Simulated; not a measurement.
**Cr⁺ in [Ar] 3d5: an all-electron calculation**

Wanted: eigenvalues, radial structure and energy terms of the chromium ion Cr+.

Program: a radial shooting solver on a logarithmic mesh, Libxc functionals. Level of theory: scalar-relativistic Kohn-Sham, SCAN, spin-unpolarised, spherical densities, finite nucleus. These are calculated values, not measurements, unless marked.

**1. The atom as given**

| Property | Result |
| --- | --- |
| element | chromium (Z = 24) |
| charge | +1 |
| electrons | 23 |
| configuration | [Ar] 3d5 |
| nuclear rms radius | 3.6452 fm |

Outer shells as boxes (Hund's rule):

Cr⁺
```
[Ar] core
3d [↑ ][↑ ][↑ ][↑ ][↑ ]
```

**2. The calculation**

The run's settings:

```text
Z 24
configuration [Ar] 3d5
relativity scalar-relativistic
functional scan,scan
spin unpolarised
nucleus finite rms 3.6452 fm
c 137.035999084
```

What does the calculation give?

The runs gave:

| quantity | value |
| --- | --- |
| total energy | -1050.56553 hartree |
| exchange-correlation share of it | 4.64 % |
| −T/E | 1.0102 |
| highest occupied level | 3d, -9.674 eV |
| most extended occupied level | 3d, <r> = 1.41 bohr |
| radius at density 0.001 e/bohr³ | 3.62 bohr |
| maxima of the radial density | 3 |
| ionisation energy, NIST | 16.486 (exp.) eV |

**Reading.** The radial density shows 3 maxima for 3 occupied principal shells. −T/E is 1.010: with relativity the kinetic term as defined here no longer equals −E. The top level binds by 9.674 eV, 59 % of the NIST ionisation energy of 16.486 eV; the potential of a semilocal functional falls off too fast, so its top eigenvalue is too shallow. Spin polarisation and multiplet splitting are left out.

**Sources of the measured values.**

NIST reports: ionisation energy of Cr⁺ 16.4863 eV.

The run behind this took 0.08 s of wall time on one thread (processor not recorded).
